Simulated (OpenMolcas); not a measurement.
**W²⁺ among point charges: CASSCF levels and susceptibility**

How does a field of 5 point charges split the states of W²⁺, and what χT follows?

Method: state-averaged CASSCF, spin-orbit coupling by RASSI with atomic mean-field integrals. Code: OpenMolcas 26.06.

1 further run of the same task is left out (it didn't finish).

### Step 1. The system

* Species: W²⁺ (tungsten, Z = 74, 72 electrons)
* Basis: ANO-RCC-VDZP [7s6p4d2f1g], 68 functions
* Scalar Hamiltonian: DKH2, point nucleus
* Inactive shells: 1s 2s 2p 3s 3p 3d 4s 4p 4d 4f 5s 5p
* Active space: 4 electrons in 5 orbitals (5d)
* Some configurations of this space: 5d4
* Orbitals: optimised for each spin and parity, averaged over all roots

The outer shells:

5d4
```
5d [↑ ][↑ ][↑ ][↑ ][  ]
```

The ion sits among 5 point charges of -1.5 e arranged as a square pyramid (C4v), 1.87 Å from the ion, with the axial distance 1.964 Å. The active orbitals were held to one l.

The work runs as a chain of OpenMolcas steps in one folder; each step below is one input file. Labels, J, g values, rates, χT and fits are worked out afterwards by a script from the matrices that RASSI stores.

### Step 2. GATEWAY and SEWARD: basis and integrals

File a.inp:

```
&GATEWAY
Coord
1

W 0.0 0.0 0.0
Basis=ANO-RCC-VDZP
Group=NoSym
NoMove
AngMom=0.0 0.0 0.0
AMFI
XField
5 Angstrom 0
1.870000 0.000000 0.000000 -1.500000
0.000000 1.870000 0.000000 -1.500000
-1.870000 0.000000 0.000000 -1.500000
0.000000 -1.870000 0.000000 -1.500000
0.000000 0.000000 1.963500 -1.500000
&SEWARD
```

Run with:

```
OMP_NUM_THREADS=1 MOLCAS_MEM=1689 MOLCAS_PROJECT=a pymolcas a.inp > a.log
```

Standard output:

```text
Basis set label: W.ANO-RCC...7S6P4D2F1G.

      Electronic valence basis set:
      ------------------
      Associated Effective Charge  74.000000 au
      Associated Actual Charge     74.000000 au
      Nuclear Model: Point charge

      Shell  nPrim  nBasis  Cartesian Spherical Contaminant
         s      24       7        X
         p      21       6        X
         d      15       4                 X
         f      11       2                 X
         g       4       1                 X
                  Relativistic Douglas-Kroll-Hess integrals:
                    - DKH order of Hamiltonian: 2
                    - DKH order of Properties : 0
                  Atomic mean-field integrals
```

### Step 3. Reference wave functions, quintets, 5 roots

File a.inp:

```
&RASSCF
FileOrb=start.orb
Symmetry=1
Spin=5
nActEl=4 0 0
Inactive=34
Ras2=5
CIRoot=5 5 1
SDav=5
CIMx=300
Iter=120 100
PrWF=0.3
OrbListing=Nothing
MaxOrb=0
SupSym
1
20 10 11 12 13 14 19 20 21 22 23 35 36 37 38 39 48 49 50 51 52
>>> COPY $Project.JobIph JOB001
```

Run with:

```
OMP_NUM_THREADS=1 MOLCAS_MEM=1689 MOLCAS_PROJECT=a pymolcas a.inp > a.log
```

start.orb holds the contracted functions of the basis, ordered by shell, or the orbitals of the step before.

Standard output:

```text
Wave function specifications:
      -----------------------------

      Number of closed shell electrons          68
      Number of electrons in active shells       4
      Max number of holes in RAS1 space          0
      Max nr of electrons in RAS3 space          0
      Number of inactive orbitals               34
      Number of active orbitals                  5
      Number of secondary orbitals              29
      Spin quantum number                      2.0
      State symmetry                             1
Orbital specifications:
      -----------------------

      Symmetry species                           1
                                                 a
      Frozen orbitals                            0
      Inactive orbitals                         34
      Active orbitals                            5
      RAS1 orbitals                              0
      RAS2 orbitals                              5
      RAS3 orbitals                              0
      Secondary orbitals                        29
      Deleted orbitals                           0
      Number of basis functions                 68
      Number of CSFs                             5
      Number of root(s) required                 5
      Iter CI   SX   CI       RASSCF       Energy    max ROT     max BLB   max BLB  Level Ln srch  Step   QN
          iter iter root      energy       change     param      element    value   shift minimum  type update
 Nr of preliminary CI iterations:   1
      Total energies have been shifted. Add               -16000.00 au
        1   1    7    0  -130.84090281    0.00E+00   1.47E-01*  39  52 1  1.06E-01*  0.00   0.00    SX    NO
        2   1    7    0  -130.86508173   -2.42E-02*  3.56E-02   27  56 1 -6.16E-02*  0.00   0.00    SX    NO
        3   1    7    0  -130.86581746   -7.36E-04*  2.17E-02   25  54 1  6.77E-02*  0.00   0.00    SX    NO
        4   1    7    0  -130.86574512    7.23E-05*  2.03E-02   27  56 1 -6.95E-02*  0.00   0.00    SX    NO
        5   1    7    0  -130.86555901    1.86E-04*  1.32E-02   25  54 1  7.24E-02*  0.00   0.49    SX   YES
        6   1    7    0  -130.86844025   -2.88E-03*  3.23E-03   27  56 1 -2.31E-02*  0.00   0.76    QN   YES
        7   1    5    0  -130.86877038   -3.30E-04* -3.34E-05   34  47 1  1.37E-04*  0.00   1.00    QN   YES
        8   1    3    0  -130.86877039   -1.30E-08*  4.06E-06   34  47 1  1.37E-05   0.00   1.04    QN   YES
        9   1    3    0  -130.86877039   -1.96E-10   1.36E-06   37  50 1  9.75E-07   0.00   0.99    QN   YES
      Convergence after  9 iterations
       10   1    3    0  -130.86877039    1.09E-11   1.36E-06   33  46 1 -1.29E-07   0.00   0.99    QN   YES
      Natural orbitals and occupation numbers for root  1
      sym 1:   1.000000   1.000000   1.000000   1.000000  -0.000000
      Natural orbitals and occupation numbers for root  2
      sym 1:   1.000000   1.000000   0.000000   1.000000   1.000000
      Natural orbitals and occupation numbers for root  3
      sym 1:   0.000000   1.000000   1.000000   1.000000   1.000000
::    RASSCF root number  1 Total energy: -16130.96713185
::    RASSCF root number  2 Total energy: -16130.87404949
::    RASSCF root number  3 Total energy: -16130.86698230
::    RASSCF root number  4 Total energy: -16130.81784416
::    RASSCF root number  5 Total energy: -16130.81784416
```

### Step 4. CASSCF: triplets, 45 roots

File a.inp:

```
&RASSCF
FileOrb=start.orb
Symmetry=1
Spin=3
nActEl=4 0 0
Inactive=34
Ras2=5
CIRoot=45 45 1
SDav=45
CIMx=300
Iter=120 100
PrWF=0.3
OrbListing=Nothing
MaxOrb=0
SupSym
1
20 10 11 12 13 14 19 20 21 22 23 35 36 37 38 39 48 49 50 51 52
>>> COPY $Project.JobIph JOB002
```

Standard output:

```text
Wave function specifications:
      -----------------------------

      Number of closed shell electrons          68
      Number of electrons in active shells       4
      Max number of holes in RAS1 space          0
      Max nr of electrons in RAS3 space          0
      Number of inactive orbitals               34
      Number of active orbitals                  5
      Number of secondary orbitals              29
      Spin quantum number                      1.0
      State symmetry                             1
Orbital specifications:
      -----------------------

      Symmetry species                           1
                                                 a
      Frozen orbitals                            0
      Inactive orbitals                         34
      Active orbitals                            5
      RAS1 orbitals                              0
      RAS2 orbitals                              5
      RAS3 orbitals                              0
      Secondary orbitals                        29
      Deleted orbitals                           0
      Number of basis functions                 68
      Number of CSFs                            45
      Number of root(s) required                45
      Iter CI   SX   CI       RASSCF       Energy    max ROT     max BLB   max BLB  Level Ln srch  Step   QN
          iter iter root      energy       change     param      element    value   shift minimum  type update
 Nr of preliminary CI iterations:   1
      Total energies have been shifted. Add               -16000.00 au
        1   1    4    0  -130.77735247    0.00E+00  -1.28E-02   39  52 1 -8.97E-03*  0.00   0.00    SX    NO
        2   1    6    0  -130.77779543   -4.43E-04*  5.57E-03   33  45 1 -9.01E-03*  0.00   0.00    SX    NO
        3   1    6    0  -130.77781289   -1.75E-05*  3.95E-03   27  54 1 -1.03E-02*  0.00   0.00    SX    NO
        4   1    6    0  -130.77780920    3.70E-06*  3.60E-03   27  54 1  1.11E-02*  0.00   0.00    SX    NO
        5   1    6    0  -130.77780445    4.75E-06*  2.49E-03   27  54 1 -1.15E-02*  0.00   0.49    SX   YES
        6   1    6    0  -130.77787448   -7.00E-05*  7.01E-04   27  54 1  4.71E-03*  0.00   0.71    QN   YES
        7   1    3    0  -130.77788829   -1.38E-05*  6.38E-06   28  58 1  1.75E-05   0.00   1.00    QN   YES
        8   1    2    0  -130.77788829   -3.11E-10   7.02E-07   16  47 1  1.13E-06   0.00   0.97    QN   YES
      Convergence after  8 iterations
        9   1    2    0  -130.77788829   -1.82E-11   7.02E-07   27  54 1 -2.66E-07   0.00   0.97    QN   YES
      Natural orbitals and occupation numbers for root  1
      sym 1:   0.046641   1.946763   0.970887   1.028967   0.006741
      Natural orbitals and occupation numbers for root  2
      sym 1:   0.970887   1.946763   0.046641   1.028967   0.006741
      Natural orbitals and occupation numbers for root  3
      sym 1:   0.001096   0.999964   1.648237   0.350739   0.999964
::    RASSCF root number  1 Total energy: -16130.95189487
::    RASSCF root number  2 Total energy: -16130.95189487
::    RASSCF root number  3 Total energy: -16130.91021612
::    RASSCF root number  4 Total energy: -16130.90376754
::    RASSCF root number  5 Total energy: -16130.90376754
::    RASSCF root number  6 Total energy: -16130.90232831
::    RASSCF root number  7 Total energy: -16130.89470099
::    RASSCF root number  8 Total energy: -16130.89442661
::    RASSCF root number  9 Total energy: -16130.88379429
::    RASSCF root number 10 Total energy: -16130.86721552
::    RASSCF root number 11 Total energy: -16130.85402695
::    RASSCF root number 12 Total energy: -16130.85402695
::    RASSCF root number 13 Total energy: -16130.84357853
::    RASSCF root number 14 Total energy: -16130.84357853
::    RASSCF root number 15 Total energy: -16130.82476251
::    RASSCF root number 16 Total energy: -16130.81889676
::    RASSCF root number 17 Total energy: -16130.81889676
::    RASSCF root number 18 Total energy: -16130.81035230
::    RASSCF root number 19 Total energy: -16130.80542184
::    RASSCF root number 20 Total energy: -16130.80541656
::    RASSCF root number 21 Total energy: -16130.80177962
::    RASSCF root number 22 Total energy: -16130.79765053
::    RASSCF root number 23 Total energy: -16130.78413192
::    RASSCF root number 24 Total energy: -16130.78112886
::    RASSCF root number 25 Total energy: -16130.77620512
::    RASSCF root number 26 Total energy: -16130.75327378
::    RASSCF root number 27 Total energy: -16130.75327378
::    RASSCF root number 28 Total energy: -16130.75141789
::    RASSCF root number 29 Total energy: -16130.74890785
::    RASSCF root number 30 Total energy: -16130.74890785
```

### Step 5. Reference wave functions, singlets, 50 roots

File a.inp:

```
&RASSCF
FileOrb=start.orb
Symmetry=1
Spin=1
nActEl=4 0 0
Inactive=34
Ras2=5
CIRoot=50 50 1
SDav=50
CIMx=300
Iter=120 100
PrWF=0.3
OrbListing=Nothing
MaxOrb=0
SupSym
1
20 10 11 12 13 14 19 20 21 22 23 35 36 37 38 39 48 49 50 51 52
>>> COPY $Project.JobIph JOB003
```

Standard output:

```text
Wave function specifications:
      -----------------------------

      Number of closed shell electrons          68
      Number of electrons in active shells       4
      Max number of holes in RAS1 space          0
      Max nr of electrons in RAS3 space          0
      Number of inactive orbitals               34
      Number of active orbitals                  5
      Number of secondary orbitals              29
      Spin quantum number                      0.0
      State symmetry                             1
Orbital specifications:
      -----------------------

      Symmetry species                           1
                                                 a
      Frozen orbitals                            0
      Inactive orbitals                         34
      Active orbitals                            5
      RAS1 orbitals                              0
      RAS2 orbitals                              5
      RAS3 orbitals                              0
      Secondary orbitals                        29
      Deleted orbitals                           0
      Number of basis functions                 68
      Number of CSFs                            50
      Number of root(s) required                50
      Iter CI   SX   CI       RASSCF       Energy    max ROT     max BLB   max BLB  Level Ln srch  Step   QN
          iter iter root      energy       change     param      element    value   shift minimum  type update
 Nr of preliminary CI iterations:   1
      Total energies have been shifted. Add               -16000.00 au
        1   1    4    0  -130.73271179    0.00E+00  -5.81E-03   39  52 1 -4.15E-03*  0.00   0.00    SX    NO
        2   1    6    0  -130.73281839   -1.07E-04*  2.68E-03   33  46 1 -4.43E-03*  0.00   0.00    SX    NO
        3   1    6    0  -130.73282278   -4.39E-06*  1.88E-03   27  54 1 -5.11E-03*  0.00   0.00    SX    NO
        4   1    6    0  -130.73282184    9.45E-07*  1.71E-03   27  54 1  5.50E-03*  0.00   0.00    SX    NO
        5   1    6    0  -130.73282055    1.29E-06*  1.19E-03   27  54 1 -5.75E-03*  0.00   0.49    SX   YES
        6   1    6    0  -130.73283790   -1.74E-05*  3.40E-04   27  54 1  2.40E-03*  0.00   0.71    QN   YES
        7   1    3    0  -130.73284152   -3.62E-06* -2.69E-06   32  47 1 -4.21E-06   0.00   1.00    QN   YES
        8   1    2    0  -130.73284152   -4.00E-11   3.92E-07   16  47 1  7.40E-07   0.00   0.94    QN   YES
      Convergence after  8 iterations
        9   1    2    0  -130.73284152   -1.82E-12   3.92E-07   27  54 1 -1.10E-07   0.00   0.94    QN   YES
      Natural orbitals and occupation numbers for root  1
      sym 1:   1.940048   1.940048   0.011279   0.083691   0.024933
      Natural orbitals and occupation numbers for root  2
      sym 1:   1.039222   1.926037   0.061195   0.959665   0.013882
      Natural orbitals and occupation numbers for root  3
      sym 1:   1.926037   1.039222   0.061195   0.013882   0.959665
::    RASSCF root number  1 Total energy: -16130.94753083
::    RASSCF root number  2 Total energy: -16130.91993726
::    RASSCF root number  3 Total energy: -16130.91993726
::    RASSCF root number  4 Total energy: -16130.88035345
::    RASSCF root number  5 Total energy: -16130.87865857
::    RASSCF root number  6 Total energy: -16130.87512262
::    RASSCF root number  7 Total energy: -16130.87512262
::    RASSCF root number  8 Total energy: -16130.87284557
::    RASSCF root number  9 Total energy: -16130.85548276
::    RASSCF root number 10 Total energy: -16130.85256677
::    RASSCF root number 11 Total energy: -16130.83588604
::    RASSCF root number 12 Total energy: -16130.82567669
::    RASSCF root number 13 Total energy: -16130.82182503
::    RASSCF root number 14 Total energy: -16130.82182503
::    RASSCF root number 15 Total energy: -16130.80401732
::    RASSCF root number 16 Total energy: -16130.80401732
::    RASSCF root number 17 Total energy: -16130.79731707
::    RASSCF root number 18 Total energy: -16130.78560783
::    RASSCF root number 19 Total energy: -16130.78131202
::    RASSCF root number 20 Total energy: -16130.77584495
::    RASSCF root number 21 Total energy: -16130.77584495
::    RASSCF root number 22 Total energy: -16130.77050270
::    RASSCF root number 23 Total energy: -16130.76811816
::    RASSCF root number 24 Total energy: -16130.75664002
::    RASSCF root number 25 Total energy: -16130.75055662
::    RASSCF root number 26 Total energy: -16130.74819801
::    RASSCF root number 27 Total energy: -16130.72602812
::    RASSCF root number 28 Total energy: -16130.72205748
::    RASSCF root number 29 Total energy: -16130.72205748
::    RASSCF root number 30 Total energy: -16130.71708419
```

(Part 1 of 2 ends here.)

Cost: the OpenMolcas run behind this took 21 s (wall time) on one thread of Intel Xeon 6975P-C (Granite Rapids). The host was shared with other jobs, which can slow a run.
